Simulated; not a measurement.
# Kr³⁺ in [Ar] 3d10 4s2 4p3: an all-electron calculation

What are the levels of the krypton ion Kr3+, how large are its shells, and how does its energy divide?

Program: a radial shooting solver on a logarithmic mesh, Libxc functionals. Level of theory: Dirac Kohn-Sham, Wu-Cohen GGA, spin-unpolarised, spherical densities, finite nucleus; open shells are shared between the two j in proportion to 2j + 1. These are calculated values, not measurements, unless marked.

## 1. The atom as given

| Quantity | Value |
| --- | --- |
| element | krypton (Z = 36) |
| charge | +3 |
| electrons | 33 |
| configuration | [Ar] 3d10 4s2 4p3 |
| nuclear rms radius | 4.1884 fm |

Outer shells as boxes (Hund's rule):

Kr³⁺
```
[Ar] core
3d [↑↓][↑↓][↑↓][↑↓][↑↓]
4s [↑↓]
4p [↑ ][↑ ][↑ ]
```

## 2. The calculation

The run's settings:

```text
Z 36
configuration [Ar] 3d10 4s2 4p3
relativity Dirac
functional wc,pbe
spin unpolarised
j_filling average
nucleus finite rms 4.1884 fm
c 137.035999084
```

**Question.** What will this run give?

The runs gave:

```
                        quantity                   value
                    total energy     -2787.10263 hartree
exchange-correlation share of it                  3.40 %
                            −T/E                  1.0270
          highest occupied level       4p3/2, -43.091 eV
    most extended occupied level  4p3/2, <r> = 1.67 bohr
 radius at density 0.001 e/bohr³               3.26 bohr
    maxima of the radial density                       3
         ionisation energy, NIST          50.9 (exp.) eV
```

**Reading.** 4 principal shells are occupied and 3 maxima appear in the radial density; where shells overlap, one shows as a shoulder or not at all. Relativity lifts −T/E to 1.027. The top level binds by 43.091 eV, 85 % of the NIST ionisation energy of 50.9 eV; the potential of a semilocal functional falls off too fast, so its top eigenvalue is too shallow. Spin polarisation and multiplet splitting are left out. Sharing an open shell by 2j + 1 raises it above the true ground level by a part of the spin-orbit splitting, which enters the differences from NIST.

**Sources of the measured values.**

From NIST: ionisation energy of Kr³⁺ 50.85 ± 0.11 eV.

Cost: the run behind this took 0.11 s on one thread (processor not recorded).
